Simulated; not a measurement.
# TeAs under changes of volume

One of the cells (26.136 Å³/atom); the others are scaled copies at fixed shape and fractional positions:

```
Te As
1.0
     0.00000    2.96767    2.96767
     2.96767    0.00000    2.96767
     2.96767    2.96767    0.00000
Te As
1 1
Direct
  0.50000 0.50000 0.50000
  0.00000 0.00000 0.00000
```

The cell comes from a database or a generator and needn't be the stable form of this composition.

```yaml
Program: an electronic-structure code
Functional: PBEsol
Potentials_or_basis: built-in PAW
Cutoff: "420 eV (not typed: the program's choice for these potentials)"
k_mesh: 8 × 8 × 8
Occupations: fermi-dirac, width 0.05 eV
Spin: no spin polarisation
```

```csv
volume (Å³/atom),energy over the lowest point (meV/atom),pressure (GPa)
24.568,2.20,1.4
25.091,0.00,-0.1
25.614,2.65,-1.5
26.136,?,?
26.659,20.51,-3.9
27.182,34.87,-4.9
27.705,52.33,-5.8
```

Task: What does the run at 26.136 Å³/atom give?

Result: Energy over the lowest point 9.64 meV/atom; pressure -2.8 GPa.

Worked out: A Birch-Murnaghan fit of order 3 (a polynomial in V^(-2/3)) to the other rows has its minimum at 25.06 Å³/atom with B0 = V·E''(V) = 72 GPa and B' = 4.4. It gives 9.63 meV/atom at 26.136 Å³/atom, against the run's 9.64, and -dE/dV = -2.8 GPa, against -2.8.

Energies are extrapolated to zero smearing.

Caveats: the PAW data sets come from PBE, with cores solved anew for the run's functional, which leaves a small shift of forces and pressure.

Run times: 7 timed runs behind this (PBEsol single point; inputs of 2 atoms) needed 1.3 to 1.9 s of wall time each (median 1.5 s), on one thread of Intel Xeon at 2.3 GHz. Launch command: `dft run input.yaml --threads 1 --pin off --max-ram 3584MiB --backend cpu --events-out ev --progress --plain --runs-dir out`. The hosts were shared, so the times are rough. The program was a development build.
